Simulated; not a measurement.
# C₂H₄GeN radical: single points with varied inputs

How do the results and run time of C₂H₄GeN radical respond when the settings are drawn wide?

Computed with an electronic-structure code, Gaussian basis. Level: the settings change from run to run.

### Step 1. The molecule

An earlier PBE0-D4 in a triple-zeta def2 set relaxation fixed the geometry.

SMILES `[C]#[C][GeH2][NH2]`, 8 atoms, charge 0, spin multiplicity 2.

Atoms are counted from 1 here; the program's logs count them from 0.

Bond lengths: C1–C2 1.214 Å, C2–Ge3 1.921 Å, Ge3–N4 1.829 Å, Ge3–H5 1.531 Å, Ge3–H6 1.531 Å, N4–H7 1.011 Å, N4–H8 1.011 Å. Angles: C1–C2–Ge3 179.0°, C2–Ge3–N4 112.6°, C2–Ge3–H5 107.3°, C2–Ge3–H6 107.3°, N4–Ge3–H5 108.1°, N4–Ge3–H6 108.1°, H5–Ge3–H6 113.4°, Ge3–N4–H7 114.2°, Ge3–N4–H8 114.2°, H7–N4–H8 108.6°.

### Step 2. PBE-QIDH/def2-SVP

Input file in.yaml:

```yaml
crystal:
  periodic: [false, false, false]
  atoms:
    - {symbol: C, position_ang: [2.268065, -0.503193, 1.728119]}
    - {symbol: C, position_ang: [1.371257, -0.065910, 1.036389]}
    - {symbol: Ge, position_ang: [-0.038278, 0.656755, -0.051274]}
    - {symbol: N, position_ang: [-1.064952, -0.643226, -0.826569]}
    - {symbol: H, position_ang: [0.619513, 1.472872, -1.167059]}
    - {symbol: H, position_ang: [-0.937823, 1.491850, 0.863689]}
    - {symbol: H, position_ang: [-0.563361, -1.238956, -1.470932]}
    - {symbol: H, position_ang: [-1.562121, -1.227192, -0.168162]}
basis:
  gaussian: {orbitals: def2-SVP}
magnetization: {spin_polarized: true, initial_magnetization: 1}
hamiltonian: {xc: {name: PBE-QIDH}}
```

On the command line:

```
$ dft run in.yaml --threads 4 --pin off --events-out ev --progress --plain --max-ram 10444MiB
```

The program printed:

```text
Functional definition: PBE-QIDH
  name "PBE-QIDH"
  cite "Brémond, Sancho-García, Pérez-Jiménez & Adamo, J. Chem. Phys. 141, 031101 (2014) doi:10.1063/1.4890314"
  cite "Perdew, Burke & Ernzerhof, Phys. Rev. Lett. 77, 3865 (1996) doi:10.1103/PhysRevLett.77.3865"
  parameter a = 3^(-1/3)
  parameter c = 1/3
  exchange = (1 - a)*pbe_x + a*exact_x
  correlation = (1 - c)*pbe_c + c*(mp2_os + mp2_ss)
958 factors; integrals over basis functions are off by at most 1.2e-3 eV
mean field evaluation 1: about -60099.8167 eV, gradient 2.7e1 eV
mean field evaluation 2: about -60099.8848 eV, gradient 2.7e1 eV
mean field evaluation 4: about -60103.7415 eV, gradient 3.9e0 eV
mean field evaluation 8: about -60104.0531 eV, gradient 6.4e-1 eV
mean field evaluation 16: about -60104.0960 eV, gradient 1.1e-2 eV
mean field -60104.09602444 eV, -2208.7847888786 hartree, gradient 2.8e-6 eV, S^2 0.893242; 0 other end points of the search recorded, 0 dependent functions left out
12 core orbitals not correlated: weight in the atoms' cores, before any rotation towards them, 1.000 or more for the frozen orbitals, at most 0.000 for the correlated occupied ones
reference -60104.09603465 eV, -2208.7847892539 hartree; 16, 15 occupied and 66, 67 virtual orbitals, 958 factors
second order -18.94702456 eV of doubles, -0.00000000 eV of singles
Total energy: -60110.41170950 eV, -2209.0168860238 hartree
```

Run time: 2.3 s. Hardware: 4 threads of AMD EPYC 7B13, shared host; peak memory 0.26 GiB.

⟨S²⟩ 0.893. The spin excess of 0.14 shows a contaminated determinant.

### Step 3. rPW86-PBE/cc-pVTZ-DK

This run has high accuracy.

Changes to in.yaml since step 2:

```diff
@@ -12,4 +12,5 @@
 basis:
-  gaussian: {orbitals: def2-SVP}
+  gaussian: {orbitals: cc-pVTZ-DK}
 magnetization: {spin_polarized: true, initial_magnetization: 1}
-hamiltonian: {xc: {name: PBE-QIDH}}
+hamiltonian: {xc: {name: rPW86-PBE}}
+accuracy: high
```

Launched as before.

The program printed:

```text
Functional definition: rPW86-PBE
  name "rPW86-PBE"
  cite "Murray, Lee & Langreth, J. Chem. Theory Comput. 5, 2754 (2009) doi:10.1021/ct900365q"
  cite "Perdew, Burke & Ernzerhof, Phys. Rev. Lett. 77, 3865 (1996) doi:10.1103/PhysRevLett.77.3865"
  parent pbe
  exchange = rpw86_x
  correlation = pbe_c
3176 factors; integrals over basis functions are off by at most 5.6e-9 eV
mean field evaluation 1: about -60746.7018 eV, gradient 7.1e1 eV
mean field evaluation 2: about -60518.6509 eV, gradient 1.7e2 eV
mean field evaluation 4: about -60755.5056 eV, gradient 5.1e1 eV
mean field evaluation 8: about -60771.7967 eV, gradient 1.6e0 eV
mean field evaluation 16: about -60771.8126 eV, gradient 3.4e-2 eV
mean field evaluation 32: about -60771.8126 eV, gradient 3.3e-7 eV
mean field evaluation 64: about -60771.6202 eV, gradient 2.2e0 eV
mean field -60771.81258551 eV, -2233.3229199036 hartree, gradient 6.2e-8 eV, S^2 0.760309; 7 other end points of the search recorded, 0 dependent functions left out
reference -60771.81259907 eV, -2233.3229204019 hartree; 28, 27 occupied and 161, 162 virtual orbitals, 3176 factors
Total energy: -60771.81259907 eV, -2233.3229204019 hartree
Relativity: scalar
```

Run time: 23 s. Hardware: 4 threads of AMD EPYC 7B13, shared host; peak memory 1.2 GiB.

⟨S²⟩ 0.760.

### Step 4. CAM-B3LYP/cc-pVTZ-DK

This run has the search for lower states set to full.

Changes to in.yaml since step 3:

```diff
@@ -14,3 +14,3 @@
 magnetization: {spin_polarized: true, initial_magnetization: 1}
-hamiltonian: {xc: {name: rPW86-PBE}}
-accuracy: high
+hamiltonian: {xc: {name: CAM-B3LYP}}
+scf: {lower_state_search: full}
```

Same command.

The program printed:

```text
Functional definition: CAM-B3LYP
  name "CAM-B3LYP"
  cite "Yanai, Tew & Handy, Chem. Phys. Lett. 393, 51 (2004) doi:10.1016/j.cplett.2004.06.011"
  cite "Iikura, Tsuneda, Yanai & Hirao, J. Chem. Phys. 115, 3540 (2001) doi:10.1063/1.1383587"
  cite "Becke, Phys. Rev. A 38, 3098 (1988) doi:10.1103/PhysRevA.38.3098"
  cite "Lee, Yang & Parr, Phys. Rev. B 37, 785 (1988) doi:10.1103/PhysRevB.37.785"
  cite "Vosko, Wilk & Nusair, Can. J. Phys. 58, 1200 (1980) doi:10.1139/p80-159"
  parameter alpha = 0.19
  parameter beta = 0.46
  parameter omega = 0.33/bohr
  parameter ac = 0.81
  # Exact exchange under (alpha + beta erf(omega r))/r, Becke's under what is left of 1/r.
  exchange = (1 - alpha - beta)*b88_x + beta*b88_x_sr(omega) + alpha*exact_x + beta*exact_x_lr(omega)
  correlation = (1 - ac)*vwn5_c + ac*lyp_c
1159 factors; their error is unknown
280 factors; integrals over basis functions are off by at most 1.4e-5 eV
mean field evaluation 1: about -60733.2055 eV, gradient 4.4e1 eV
mean field evaluation 2: about -60730.6176 eV, gradient 4.9e1 eV
mean field evaluation 4: about -60740.4874 eV, gradient 3.0e0 eV
mean field evaluation 8: about -60740.6001 eV, gradient 2.1e-1 eV
mean field evaluation 16: about -60740.8008 eV, gradient 3.0e-3 eV
mean field evaluation 32: about -60740.8008 eV, gradient 5.2e-5 eV
mean field evaluation 64: about -60740.8005 eV, gradient 2.8e-1 eV
mean field evaluation 96: about -60740.2056 eV, gradient 3.4e-1 eV
mean field evaluation 128: about -60740.3903 eV, gradient 6.1e-5 eV
mean field -60740.80082088 eV, -2232.1832585740 hartree, gradient 2.8e-5 eV, S^2 0.775854; 7 other end points of the search recorded, 0 dependent functions left out
reference -60740.80095035 eV, -2232.1832633318 hartree; 28, 27 occupied and 161, 162 virtual orbitals, 1159 factors
Total energy: -60740.80095035 eV, -2232.1832633318 hartree
Relativity: scalar
```

Run time: 21 s. Hardware: 4 threads of AMD EPYC 7B13, shared host; peak memory 0.92 GiB.

⟨S²⟩ 0.776.

### Step 5. revPBE0/ANO-RCC-VTZP

Set apart from the defaults: charge +1, multiplicity 1.

Changes to in.yaml since step 4:

```diff
@@ -12,5 +12,5 @@
 basis:
-  gaussian: {orbitals: cc-pVTZ-DK}
-magnetization: {spin_polarized: true, initial_magnetization: 1}
-hamiltonian: {xc: {name: CAM-B3LYP}}
-scf: {lower_state_search: full}
+  gaussian: {orbitals: ANO-RCC-VTZP}
+total_charge: 1
+hamiltonian: {xc: {name: revPBE0}}
+output: {forces: true}
```

Same command.

The program printed:

```text
Functional definition: revPBE0
  name "revPBE0"
  cite "Zhang & Yang, Phys. Rev. Lett. 80, 890 (1998) doi:10.1103/PhysRevLett.80.890"
  cite "Adamo & Barone, J. Chem. Phys. 110, 6158 (1999) doi:10.1063/1.478522"
  cite "Perdew, Burke & Ernzerhof, Phys. Rev. Lett. 77, 3865 (1996) doi:10.1103/PhysRevLett.77.3865"
  parameter a = 0.25
  parameter kappa = 1.245
  parameter beta = 0.06672455060314922
  exchange = (1 - a)*pbe_x(kappa = kappa, mu = beta*pi^2/3) + a*exact_x
  correlation = pbe_c(beta = beta)
1431 factors; their error is unknown
mean field evaluation 1: about -60690.9728 eV, gradient 1.0e2 eV
mean field evaluation 2: about -60487.7436 eV, gradient 2.4e2 eV
mean field evaluation 4: about -60694.7040 eV, gradient 8.6e1 eV
mean field evaluation 8: about -60721.6490 eV, gradient 1.4e1 eV
mean field evaluation 16: about -60722.2294 eV, gradient 2.6e0 eV
mean field evaluation 32: about -60722.5875 eV, gradient 1.7e-5 eV
mean field evaluation 64: about -60722.5065 eV, gradient 5.0e0 eV
mean field -60722.58748661 eV, -2231.5139308848 hartree, gradient 4.8e-6 eV, S^2 0.000000; 4 other end points of the search recorded, 0 dependent functions left out
the calculation of the forces begins
reference -60722.58754388 eV, -2231.5139329893 hartree; 27, 27 occupied and 162, 162 virtual orbitals, 1431 factors
Total energy: -60722.58754388 eV, -2231.5139329893 hartree
Relativity: scalar
Atom 0 at     2.268065    -0.503193     1.728119 Å, force     3.201443    -0.999614     2.017122 eV/Å
Atom 1 at     1.371257    -0.065910     1.036389 Å, force    -3.497898     0.019431    -1.615038 eV/Å
Atom 2 at    -0.038278     0.656755    -0.051274 Å, force     0.086482     2.634356    -0.931644 eV/Å
Atom 3 at    -1.064952    -0.643226    -0.826569 Å, force     1.027053    -0.750944     0.924454 eV/Å
Atom 4 at     0.619513     1.472872    -1.167059 Å, force    -0.136732    -0.285566     0.170513 eV/Å
Atom 5 at    -0.937823     1.491850     0.863689 Å, force     0.106353    -0.241760     0.120793 eV/Å
Atom 6 at    -0.563361    -1.238956    -1.470932 Å, force    -0.254826    -0.154070    -0.707022 eV/Å
Atom 7 at    -1.562121    -1.227192    -0.168162 Å, force    -0.531874    -0.221832     0.020822 eV/Å
Dipole moment:    -0.236530    -0.587486     0.002070 e Å
```

Run time: 16 s. Hardware: 4 threads of AMD EPYC 7B13, shared host; peak memory 0.78 GiB.

Largest force 3.914 eV/Å.

### Step 6. r2SCAN50/cc-pVTZ

Set apart from the defaults: coordinates scaled by 0.96, D4 dispersion.

Input file in.yaml:

```yaml
crystal:
  periodic: [false, false, false]
  atoms:
    - {symbol: C, position_ang: [2.177343, -0.483066, 1.658994]}
    - {symbol: C, position_ang: [1.316407, -0.063274, 0.994933]}
    - {symbol: Ge, position_ang: [-0.036746, 0.630485, -0.049223]}
    - {symbol: N, position_ang: [-1.022354, -0.617497, -0.793506]}
    - {symbol: H, position_ang: [0.594732, 1.413957, -1.120377]}
    - {symbol: H, position_ang: [-0.900310, 1.432176, 0.829141]}
    - {symbol: H, position_ang: [-0.540826, -1.189398, -1.412094]}
    - {symbol: H, position_ang: [-1.499636, -1.178104, -0.161436]}
basis:
  gaussian: {orbitals: cc-pVTZ}
magnetization: {spin_polarized: true, initial_magnetization: 1}
hamiltonian: {xc: {name: r2SCAN50}, dispersion: d4}
```

Same command.

The program printed:

```text
Functional definition: r2SCAN50
  name "r2SCAN50"
  cite "Bursch, Neugebauer, Ehlert & Grimme, J. Chem. Phys. 156, 134105 (2022) doi:10.1063/5.0086040"
  cite "Furness, Kaplan, Ning, Perdew & Sun, J. Phys. Chem. Lett. 11, 8208 (2020) doi:10.1021/acs.jpclett.0c02405"
  cite "Furness, Kaplan, Ning, Perdew & Sun, J. Phys. Chem. Lett. 11, 9248 (2020) doi:10.1021/acs.jpclett.0c03077"
  parent r2scan
  parameter a = 0.5
  parameter k0 = 0.174
  parameter k1 = 0.065
  parameter a1 = 4.9479
  exchange = (1 - a)*r2scan_x(k0 = k0, k1 = k1, a1 = a1) + a*exact_x
  correlation = r2scan_c
1281 factors; their error is unknown
mean field evaluation 1: about -60133.9500 eV, gradient 3.9e1 eV
mean field evaluation 2: about -60134.8251 eV, gradient 3.5e1 eV
mean field evaluation 4: about -60139.9807 eV, gradient 2.5e0 eV
mean field evaluation 8: about -60140.0742 eV, gradient 2.8e-1 eV
mean field evaluation 16: about -60140.4985 eV, gradient 3.8e-3 eV
mean field evaluation 32: about -60140.1903 eV, gradient 1.5e0 eV
mean field -60140.49850651 eV, -2210.1225554201 hartree, gradient 4.4e-5 eV, S^2 0.808986; 4 other end points of the search recorded, 0 dependent functions left out
reference -60140.49851417 eV, -2210.1225557017 hartree; 28, 27 occupied and 161, 162 virtual orbitals, 1281 factors
Total energy: -60140.54851124 eV, -2210.1243930603 hartree
```

It took 10 s on 4 threads of AMD EPYC 7B13, shared host; peak memory 0.67 GiB.

⟨S²⟩ 0.809.

(Continued in part 2 of 2.)
